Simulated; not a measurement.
**CH6NO3V: single points with varied inputs**

Aim: run CH6NO3V under a spread of inputs, and see what each costs and gives.

The runs use an electronic-structure code, Gaussian basis; the settings change from run to run.

## 1. The relaxed structure

The structure was relaxed beforehand with PBE0-D4 in a triple-zeta def2 set.

SMILES `C[N]=[V]([OH])([OH])[OH]`, 12 atoms, charge 0, spin multiplicity 1.

Atoms are counted from 1 here; the program's logs count them from 0.

Bond lengths: C1–N2 1.413 Å, C1–H7 1.096 Å, C1–H8 1.096 Å, C1–H9 1.096 Å, N2–V3 1.605 Å, V3–O4 1.792 Å, V3–O5 1.776 Å, V3–O6 1.776 Å, O4–H10 0.964 Å, O5–H11 0.958 Å, O6–H12 0.959 Å. Angles: N2–C1–H7 110.3°, N2–C1–H8 110.8°, N2–C1–H9 110.8°, H7–C1–H8 108.3°, H7–C1–H9 108.3°, H8–C1–H9 108.2°, C1–N2–V3 175.7°, N2–V3–O4 104.3°, N2–V3–O5 110.1°, N2–V3–O6 110.1°, O4–V3–O5 111.3°, O4–V3–O6 111.3°, O5–V3–O6 109.6°, V3–O4–H10 113.8°, V3–O5–H11 123.7°, V3–O6–H12 123.7°.

## 2. wPBEh/6-31G*

Set apart from the defaults: unrestricted orbitals, atoms shaken by 0.03 Å.

in.yaml

```yaml
crystal:
  periodic: [false, false, false]
  atoms:
    - {symbol: C, position_ang: [-0.419036, -1.486814, 1.405617]}
    - {symbol: N, position_ang: [-0.205805, -0.418165, 0.345637]}
    - {symbol: V, position_ang: [0.221091, 0.677678, -0.658778]}
    - {symbol: O, position_ang: [2.027973, 0.530722, -0.792743]}
    - {symbol: O, position_ang: [-0.541814, 0.344803, -2.199890]}
    - {symbol: O, position_ang: [-0.245709, 2.307020, -0.076060]}
    - {symbol: H, position_ang: [0.510205, -1.947012, 1.618809]}
    - {symbol: H, position_ang: [-1.068626, -2.262763, 0.969840]}
    - {symbol: H, position_ang: [-0.907135, -0.999627, 2.246857]}
    - {symbol: H, position_ang: [2.413981, 1.143081, -1.469401]}
    - {symbol: H, position_ang: [-1.043622, -0.428442, -2.382305]}
    - {symbol: H, position_ang: [-0.520449, 2.460646, 0.843977]}
basis:
  gaussian: {orbitals: "6-31G*"}
magnetization: {spin_polarized: true, initial_magnetization: 0}
hamiltonian: {xc: {name: wPBEh}}
```

Command:

```
$ dft run in.yaml --threads 4 --pin off --events-out ev --progress --plain --max-ram 11315MiB
```

Output:

```text
Functional definition: wPBEh
  name "wPBEh"
  cite "Heyd, Scuseria & Ernzerhof, J. Chem. Phys. 118, 8207 (2003) doi:10.1063/1.1564060"
  cite "Krukau, Vydrov, Izmaylov & Scuseria, J. Chem. Phys. 125, 224106 (2006) doi:10.1063/1.2404663"
  cite "Heyd & Scuseria, J. Chem. Phys. 120, 7274 (2004) doi:10.1063/1.1668634"
  cite "Ernzerhof & Perdew, J. Chem. Phys. 109, 3313 (1998) doi:10.1063/1.476928"
  cite "Perdew, Burke & Ernzerhof, Phys. Rev. Lett. 77, 3865 (1996) doi:10.1103/PhysRevLett.77.3865"
  parent pbe
  parameter a = 0.25
  parameter omega = 0.11/bohr
  exchange = wpbe_x - a*pbe_x_sr(omega) + a*exact_x_sr(omega)
  correlation = pbe_c
1237 factors; integrals over basis functions are off by at most 1.1e-3 eV
132 factors; integrals over basis functions are off by at most 6.1e-7 eV
mean field evaluation 1: about -34416.7943 eV, gradient 8.2e1 eV
mean field evaluation 2: about -34012.1195 eV, gradient 3.5e2 eV
mean field evaluation 4: about -34433.9596 eV, gradient 4.4e1 eV
mean field evaluation 8: about -34440.2156 eV, gradient 4.2e-1 eV
mean field evaluation 16: about -34440.2272 eV, gradient 5.8e-4 eV
mean field -34440.22720652 eV, -1265.6550054151 hartree, gradient 5.1e-5 eV, S^2 0.000000; 0 other end points of the search recorded, 0 dependent functions left out
reference -34440.22728733 eV, -1265.6550083849 hartree; 33, 33 occupied and 90, 90 virtual orbitals, 1237 factors
Total energy: -34440.22728733 eV, -1265.6550083849 hartree
```

Run time: 4 s. Hardware: 4 threads of Arm Neoverse V1, shared host; peak memory 0.46 GiB.

⟨S²⟩ 0.000.

## 3. wB97X-V/cc-pVTZ-DK

Set apart from the defaults: charge +1, multiplicity 2, atoms shaken by 0.03 Å.

in.yaml

```yaml
crystal:
  periodic: [false, false, false]
  atoms:
    - {symbol: C, position_ang: [-0.400972, -1.436912, 1.391882]}
    - {symbol: N, position_ang: [-0.136635, -0.494710, 0.416499]}
    - {symbol: V, position_ang: [0.204678, 0.635991, -0.673001]}
    - {symbol: O, position_ang: [1.983690, 0.558882, -0.818191]}
    - {symbol: O, position_ang: [-0.573069, 0.350307, -2.190177]}
    - {symbol: O, position_ang: [-0.247573, 2.274649, -0.065302]}
    - {symbol: H, position_ang: [0.502212, -1.952197, 1.700656]}
    - {symbol: H, position_ang: [-1.105814, -2.271862, 0.961702]}
    - {symbol: H, position_ang: [-0.845148, -0.979952, 2.223802]}
    - {symbol: H, position_ang: [2.393328, 1.157681, -1.468454]}
    - {symbol: H, position_ang: [-1.154011, -0.415397, -2.378987]}
    - {symbol: H, position_ang: [-0.558666, 2.489158, 0.826249]}
basis:
  gaussian: {orbitals: cc-pVTZ-DK}
total_charge: 1
magnetization: {spin_polarized: true, initial_magnetization: 1}
hamiltonian: {xc: {name: wB97X-V}}
```

Launched as before.

Output, cut to the lines that bear on the results:

```text
Functional definition: wB97X-V
  name "wB97X-V"
  cite "Mardirossian & Head-Gordon, Phys. Chem. Chem. Phys. 16, 9904 (2014) doi:10.1039/C3CP54374A"
  cite "Becke, J. Chem. Phys. 107, 8554 (1997) doi:10.1063/1.475007"
  cite "Vydrov & Van Voorhis, J. Chem. Phys. 133, 244103 (2010) doi:10.1063/1.3521275"
[...]
      + integral(e_c_pw_opposite_spin*poly(b97_u_opposite, cos0, cos1)) + vv10(b, c)
1768 factors; their error is unknown
352 factors; integrals over basis functions are off by at most 1.3e-5 eV
[...]
mean field -34593.89588908 eV, -1271.3022253387 hartree, gradient 1.5e-5 eV, S^2 0.767562; 4 other end points of the search recorded, 0 dependent functions left out
reference -34593.89588584 eV, -1271.3022252198 hartree; 33, 32 occupied and 269, 270 virtual orbitals, 1768 factors
Total energy: -34593.89588584 eV, -1271.3022252198 hartree
Relativity: scalar
```

Run time: 93 s. Hardware: 4 threads of Arm Neoverse V1, shared host; peak memory 2.4 GiB.

⟨S²⟩ 0.768.

## 4. PBE-QIDH/def2-TZVPD

This run has charge -1, multiplicity 2, a point charge of -1.00 e beside it, relativity set to none, high accuracy, the search for lower states set to full.

in.yaml

```yaml
crystal:
  periodic: [false, false, false]
  atoms:
    - {symbol: C, position_ang: [-0.423039, -1.454491, 1.378708]}
    - {symbol: N, position_ang: [-0.172236, -0.441949, 0.426129]}
    - {symbol: V, position_ang: [0.228987, 0.679820, -0.649723]}
    - {symbol: O, position_ang: [2.008195, 0.531575, -0.801712]}
    - {symbol: O, position_ang: [-0.579828, 0.359051, -2.197766]}
    - {symbol: O, position_ang: [-0.236278, 2.288301, -0.058207]}
    - {symbol: H, position_ang: [0.513045, -1.945647, 1.667268]}
    - {symbol: H, position_ang: [-1.099222, -2.214073, 0.970295]}
    - {symbol: H, position_ang: [-0.884224, -1.035027, 2.279975]}
    - {symbol: H, position_ang: [2.398449, 1.154590, -1.425878]}
    - {symbol: H, position_ang: [-1.094824, -0.429513, -2.375673]}
    - {symbol: H, position_ang: [-0.582027, 2.452364, 0.820586]}
basis:
  gaussian: {orbitals: def2-TZVPD, point_charges: [{charge: -1.00, position_ang: [7.160, -0.429, 0.923]}]}
total_charge: -1
magnetization: {spin_polarized: true, initial_magnetization: 1}
hamiltonian: {xc: {name: PBE-QIDH}, pseudopotentials: {relativity: none}}
accuracy: high
scf: {lower_state_search: full}
```

The command is unchanged.

Output, cut to the lines that bear on the results:

```text
Functional definition: PBE-QIDH
  name "PBE-QIDH"
  cite "Brémond, Sancho-García, Pérez-Jiménez & Adamo, J. Chem. Phys. 141, 031101 (2014) doi:10.1063/1.4890314"
  cite "Perdew, Burke & Ernzerhof, Phys. Rev. Lett. 77, 3865 (1996) doi:10.1103/PhysRevLett.77.3865"
[...]
5023 factors; integrals over basis functions are off by at most 6.7e-9 eV
[...]
mean field -34421.84872378 eV, -1264.9796086320 hartree, gradient 9.0e-8 eV, S^2 0.777727; 14 other end points of the search recorded, 0 dependent functions left out
10 core orbitals not correlated: weight in the atoms' cores, before any rotation towards them, 1.000 or more for the frozen orbitals, at most 0.000 for the correlated occupied ones
reference -34421.84872563 eV, -1264.9796086998 hartree; 24, 23 occupied and 262, 263 virtual orbitals, 5023 factors
second order -49.91736562 eV of doubles, -0.00000000 eV of singles
Total energy: -34438.48784750 eV, -1265.5910851503 hartree
```

Wall time 7.6 min (4 threads of Arm Neoverse V1, shared host); peak memory 3.6 GiB.

⟨S²⟩ 0.778.

## 5. B97M-V/def2-mTZVP

Set apart from the defaults: charge +1, multiplicity 2, atoms shaken by 0.08 Å, density fitting with def2-universal-jkfit, relativity set to scalar.

in.yaml

```yaml
crystal:
  periodic: [false, false, false]
  atoms:
    - {symbol: C, position_ang: [-0.313648, -1.459363, 1.478477]}
    - {symbol: N, position_ang: [-0.054783, -0.435351, 0.515067]}
    - {symbol: V, position_ang: [0.199557, 0.642057, -0.638258]}
    - {symbol: O, position_ang: [2.003818, 0.721565, -0.799667]}
    - {symbol: O, position_ang: [-0.535184, 0.465335, -2.278105]}
    - {symbol: O, position_ang: [-0.213804, 2.357532, -0.117964]}
    - {symbol: H, position_ang: [0.623030, -1.937684, 1.547838]}
    - {symbol: H, position_ang: [-1.134019, -2.261667, 0.787450]}
    - {symbol: H, position_ang: [-0.976841, -0.980453, 2.354150]}
    - {symbol: H, position_ang: [2.384452, 1.277003, -1.388639]}
    - {symbol: H, position_ang: [-1.088991, -0.407471, -2.425768]}
    - {symbol: H, position_ang: [-0.673064, 2.526122, 0.789960]}
basis:
  gaussian: {orbitals: def2-mTZVP, fitting: {mean_field: def2-universal-jkfit}}
total_charge: 1
magnetization: {spin_polarized: true, initial_magnetization: 1}
hamiltonian: {xc: {name: B97M-V}, pseudopotentials: {relativity: scalar}}
output: {forces: true}
```

Launched as before.

Output, cut to the lines that bear on the results:

```text
Functional definition: B97M-V
  name "B97M-V"
  cite "Mardirossian & Head-Gordon, J. Chem. Phys. 142, 074111 (2015) doi:10.1063/1.4907719"
  cite "Becke, J. Chem. Phys. 107, 8554 (1997) doi:10.1063/1.475007"
  cite "Vydrov & Van Voorhis, J. Chem. Phys. 133, 244103 (2010) doi:10.1063/1.3521275"
  # Of w^i u^j: cxij and so on, Table III.
[...]
  gx(w, u) = cx00 + cx01*u + cx02*u^2 + (cx10 + cx11*u)*w
  gss(w, u) = css00 + css02*u^2 + css10*w + (css32*w^3 + css42*w^4)*u^2
  gos(w, u) = cos00 + cos01*u + cos03*u^3 + cos10*w + cos32*w^3*u^2
[...]
      + integral(e_c_pw_mod_opposite_spin*gos(b97_w_opposite, b97_u_opposite)) + vv10(b, c)
755 factors; integrals over basis functions are off by at most 8.8e-1 eV
[...]
mean field -34566.94802658 eV, -1270.3119096580 hartree, gradient 7.5e-6 eV, S^2 0.761921; 8 other end points of the search recorded, 0 dependent functions left out
[...]
Atom 2 at     0.199557     0.642057    -0.638258 Å, force     2.552359     6.716824    -5.284598 eV/Å
Atom 3 at     2.003818     0.721565    -0.799667 Å, force    -3.983374    -3.191355     3.393671 eV/Å
Atom 4 at    -0.535184     0.465335    -2.278105 Å, force    -1.119146    -2.736608     1.501163 eV/Å
Atom 5 at    -0.213804     2.357532    -0.117964 Å, force    -1.073864    -1.833617     1.783156 eV/Å
Atom 6 at     0.623030    -1.937684     1.547838 Å, force     0.808100    -1.203317     1.010498 eV/Å
Atom 7 at    -1.134019    -2.261667     0.787450 Å, force     2.262383     1.850460     2.025128 eV/Å
Atom 8 at    -0.976841    -0.980453     2.354150 Å, force     2.043044    -1.615016    -1.548557 eV/Å
Atom 9 at     2.384452     1.277003    -1.388639 Å, force     2.312400     3.010002    -3.218438 eV/Å
Atom 10 at    -1.088991    -0.407471    -2.425768 Å, force     1.449396     2.401311     0.110496 eV/Å
Atom 11 at    -0.673064     2.526122     0.789960 Å, force     1.232283    -0.324314    -2.233135 eV/Å
Dipole moment:    -0.404711    -0.841474     0.642543 e Å
```

It took 35 s on 4 threads of Arm Neoverse V1, shared host; peak memory 0.6 GiB.

Largest force 8.919 eV/Å, ⟨S²⟩ 0.762.

## 6. wB97X-V/def2-mTZVPP

This run has charge +1, multiplicity 2, atoms shaken by 0.03 Å.

in.yaml

```yaml
crystal:
  periodic: [false, false, false]
  atoms:
    - {symbol: C, position_ang: [-0.402061, -1.466607, 1.428098]}
    - {symbol: N, position_ang: [-0.208867, -0.484561, 0.424095]}
    - {symbol: V, position_ang: [0.243945, 0.692426, -0.623989]}
    - {symbol: O, position_ang: [2.019186, 0.542820, -0.760517]}
    - {symbol: O, position_ang: [-0.546170, 0.333823, -2.174814]}
    - {symbol: O, position_ang: [-0.236979, 2.309887, -0.067641]}
    - {symbol: H, position_ang: [0.501501, -1.904673, 1.676096]}
    - {symbol: H, position_ang: [-1.126075, -2.215885, 0.994578]}
    - {symbol: H, position_ang: [-0.920813, -1.043834, 2.290300]}
    - {symbol: H, position_ang: [2.403563, 1.180005, -1.447791]}
    - {symbol: H, position_ang: [-1.074633, -0.410258, -2.414830]}
    - {symbol: H, position_ang: [-0.582277, 2.440571, 0.824531]}
basis:
  gaussian: {orbitals: def2-mTZVPP}
total_charge: 1
magnetization: {spin_polarized: true, initial_magnetization: 1}
hamiltonian: {xc: {name: wB97X-V}}
output: {forces: true}
```

Same command.

Output, cut to the lines that bear on the results:

```text
Functional definition: wB97X-V
  name "wB97X-V"
  cite "Mardirossian & Head-Gordon, Phys. Chem. Chem. Phys. 16, 9904 (2014) doi:10.1039/C3CP54374A"
  cite "Becke, J. Chem. Phys. 107, 8554 (1997) doi:10.1063/1.475007"
  cite "Vydrov & Van Voorhis, J. Chem. Phys. 133, 244103 (2010) doi:10.1063/1.3521275"
[...]
      + integral(e_c_pw_opposite_spin*poly(b97_u_opposite, cos0, cos1)) + vv10(b, c)
1535 factors; their error is unknown
406 factors; integrals over basis functions are off by at most 6.8e-6 eV
[...]
mean field -34443.45526674 eV, -1265.7736344403 hartree, gradient 6.5e-6 eV, S^2 0.774512; 4 other end points of the search recorded, 0 dependent functions left out
[...]
reference -34443.45526516 eV, -1265.7736343823 hartree; 33, 32 occupied and 145, 146 virtual orbitals, 1535 factors
Total energy: -34443.45526516 eV, -1265.7736343823 hartree
[...]
Atom 2 at     0.243945     0.692426    -0.623989 Å, force     1.566929     2.597487    -3.688643 eV/Å
Atom 3 at     2.019186     0.542820    -0.760517 Å, force    -1.350277     1.602378    -1.175277 eV/Å
Atom 4 at    -0.546170     0.333823    -2.174814 Å, force     1.373859     1.440218     1.859671 eV/Å
Atom 5 at    -0.236979     2.309887    -0.067641 Å, force     0.330692    -1.375405    -0.305052 eV/Å
Atom 6 at     0.501501    -1.904673     1.676096 Å, force     2.231025    -1.238845     0.464999 eV/Å
Atom 7 at    -1.126075    -2.215885     0.994578 Å, force     0.854166     0.155168     0.176348 eV/Å
Atom 8 at    -0.920813    -1.043834     2.290300 Å, force     0.304004     0.238681     0.235780 eV/Å
Atom 9 at     2.403563     1.180005    -1.447791 Å, force    -0.131648    -1.179113     1.207703 eV/Å
Atom 10 at    -1.074633    -0.410258    -2.414830 Å, force    -0.766897    -1.032168    -0.454330 eV/Å
Atom 11 at    -0.582277     2.440571     0.824531 Å, force    -0.114904     0.318046     0.116987 eV/Å
Dipole moment:    -0.294917    -0.639321     0.570791 e Å
```

It took 61 s on 4 threads of Arm Neoverse V1, shared host; peak memory 1.4 GiB.

Largest force 4.776 eV/Å, ⟨S²⟩ 0.775.

[end of part 1 of 2]
